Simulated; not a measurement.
Molecular dynamics of Li3Cu4C4O12

input.yaml

```yaml
accuracy: low
crystal:
  lattice:
    - [-5.2767026888, 0.0, 0.0]
    - [0.0, -5.8757938194, 0.0]
    - [0.0, 0.0, 9.1192706619]
  atoms:
    - { symbol: Li, position: [0.01007273, 0.16445225, 0.37754594] }
    - { symbol: Li, position: [0.0332692, 0.76246945, 0.59509948] }
    - { symbol: Cu, position: [0.25303788, 0.28514025, -0.01999517] }
    - { symbol: Cu, position: [0.25017964, 0.76422906, -0.0007118] }
    - { symbol: C, position: [0.01655482, 0.72117383, 0.26092465] }
    - { symbol: C, position: [0.01343438, 0.29849059, 0.71017832] }
    - { symbol: O, position: [0.79540257, 0.73430591, 0.19006299] }
    - { symbol: O, position: [0.0309983, 0.74382684, 0.39612046] }
    - { symbol: O, position: [0.22698212, 0.68054476, 0.1927038] }
    - { symbol: O, position: [0.23752975, 0.29948864, 0.76559772] }
    - { symbol: O, position: [-0.0264497, 0.24581275, 0.5777144] }
    - { symbol: O, position: [0.80456124, 0.34364906, 0.78131199] }
    - { symbol: Li, position: [0.55664656, 0.35170197, 0.58340194] }
    - { symbol: Cu, position: [0.73572864, 0.77719772, 0.00462056] }
    - { symbol: Cu, position: [0.77904967, 0.2917852, 0.00685576] }
    - { symbol: C, position: [0.50549145, 0.2303322, 0.25985995] }
    - { symbol: C, position: [0.49663911, 0.80590072, 0.72275765] }
    - { symbol: O, position: [0.30571859, 0.18946457, 0.16754181] }
    - { symbol: O, position: [0.41290532, 0.27416001, 0.38473475] }
    - { symbol: O, position: [0.73178375, 0.25416873, 0.21323155] }
    - { symbol: O, position: [0.70357358, 0.79412794, 0.79113385] }
    - { symbol: O, position: [0.47132207, 0.81076162, 0.5893571] }
    - { symbol: O, position: [0.26677088, 0.79715538, 0.79249124] }
basis:
  ecutwfc: 420.0
kpoints:
  mp_grid: { grid: [2, 2, 1] }
hamiltonian:
  xc: pbesol
scf:
  occupations: { method: fermi_dirac, width: 0.05 }
  lower_state_search: "off"
md:
  timestep: 1
  n_steps: 230
  ensemble: nvt_nose_hoover
  temperature: 1170.0
  initial_velocities: maxwell_boltzmann
  seed: 974384
  nose_hoover: { tau: 50.0, chain_length: 5 }
```

Run as:

```bash
$ dft run input.yaml --threads 1 --pin off --max-ram 3072MiB --backend cpu --events-out ev --progress --plain --runs-dir out
```

It goes on from the last frame of an earlier run, with new velocities.

Output, in part (step lines):

```
md step     0: t =     0.00 fs  T =  1170.0 K  F+E_penalty+E_count = -34677.43821449 eV  E_kin = 3.327152 eV  conserved = -34674.11106212 eV  (18 SCF iters)
md step     1: t =     1.00 fs  T =  1142.4 K  F+E_penalty+E_count = -34677.35905896 eV  E_kin = 3.248531 eV  conserved = -34674.11053562 eV  (12 SCF iters)
md step     2: t =     2.00 fs  T =  1108.4 K  F+E_penalty+E_count = -34677.26167452 eV  E_kin = 3.151960 eV  conserved = -34674.10979163 eV  (12 SCF iters)
md step     3: t =     3.00 fs  T =  1071.9 K  F+E_penalty+E_count = -34677.15709040 eV  E_kin = 3.048240 eV  conserved = -34674.10912540 eV  (11 SCF iters)
md step     4: t =     4.00 fs  T =  1036.4 K  F+E_penalty+E_count = -34677.05524397 eV  E_kin = 2.947147 eV  conserved = -34674.10876497 eV  (11 SCF iters)
md step     5: t =     5.00 fs  T =  1003.7 K  F+E_penalty+E_count = -34676.96170016 eV  E_kin = 2.854322 eV  conserved = -34674.10869120 eV  (6 SCF iters)
md step     6: t =     6.00 fs  T =   974.6 K  F+E_penalty+E_count = -34676.87781978 eV  E_kin = 2.771385 eV  conserved = -34674.10869320 eV  (5 SCF iters)
md step     7: t =     7.00 fs  T =   949.0 K  F+E_penalty+E_count = -34676.80366541 eV  E_kin = 2.698628 eV  conserved = -34674.10858233 eV  (5 SCF iters)
[... lines left out ...]
md step   230: t =   230.00 fs  T =  1216.6 K  F+E_penalty+E_count = -34675.98912613 eV  E_kin = 3.459664 eV  conserved = -34674.11015215 eV  (15 SCF iters)
```

The steps, from the saved trajectory:

```tsv
time (fs)	T (K)	potential energy less start (eV)	conserved less start (meV/atom)
0.0	1170	0.000	0.00
7.0	949	0.635	0.11
14.0	881	0.846	0.05
21.0	846	0.993	0.07
28.0	889	0.948	0.20
35.0	1089	0.496	-0.02
42.0	1032	0.799	0.11
49.0	1122	0.713	0.10
56.0	1122	0.893	0.03
63.0	1174	0.933	-0.02
70.0	1179	1.112	0.19
77.0	1463	0.484	0.06
84.0	1325	1.020	0.26
91.0	1389	0.914	0.09
98.0	1246	1.368	0.24
105.0	1062	1.909	0.18
112.0	1021	2.048	0.30
119.0	1321	1.219	0.11
126.0	1524	0.650	0.03
133.0	1329	1.182	0.33
140.0	1491	0.663	-0.04
147.0	1304	1.116	0.01
154.0	1059	1.753	0.27
161.0	1206	1.270	-0.07
168.0	1118	1.474	-0.04
175.0	983	1.829	0.20
182.0	955	1.893	0.15
189.0	953	1.909	0.28
196.0	1113	1.475	0.13
203.0	1073	1.621	0.17
210.0	1047	1.737	0.11
217.0	1149	1.503	0.07
224.0	1154	1.565	0.33
```

All steps were run. The conserved energy stayed within 0.37 meV per atom of its start (net change 0.04 meV per atom), so the integration is sound. A run of 0.23 ps of so small a system gives no equilibrium averages. Limits of this set-up: coarse k mesh, odd electron count without spin, low accuracy level.

Mean squared displacements from the first frame to the last, about the centre of mass: Li 0.59 Å², Cu 0.73 Å², C 0.36 Å², O 0.66 Å².

Last frame:

```xyz
23
Lattice="-5.2767 0.0000 0.0000 0.0000 -5.8758 0.0000 0.0000 0.0000 9.1193" Properties=species:S:1:pos:R:3
Li -0.256 -1.046 3.777
Li -0.202 -4.035 5.378
Cu -1.025 -1.112 0.105
Cu -1.646 -3.978 0.237
C -0.146 -4.664 2.396
C 0.403 -1.274 6.715
O -4.641 -4.906 1.444
O -0.003 -5.154 3.492
O -1.266 -4.112 2.031
O -0.524 -0.724 7.575
O 0.213 -1.361 5.457
O -3.704 -1.419 7.214
Li -2.848 -0.880 5.286
Cu -4.679 -5.156 -0.519
Cu -3.566 -2.309 -0.130
C -2.519 -1.973 2.314
C -2.663 -4.179 6.552
O -1.405 -1.609 1.761
O -2.673 -2.094 3.557
O -3.474 -2.425 1.544
O -3.910 -4.497 6.902
O -2.056 -4.497 5.499
O -2.002 -3.683 7.454
```

The run took 20 min on 1 thread of Arm Neoverse V2, with other jobs on the host, peak memory 0.67 GiB.
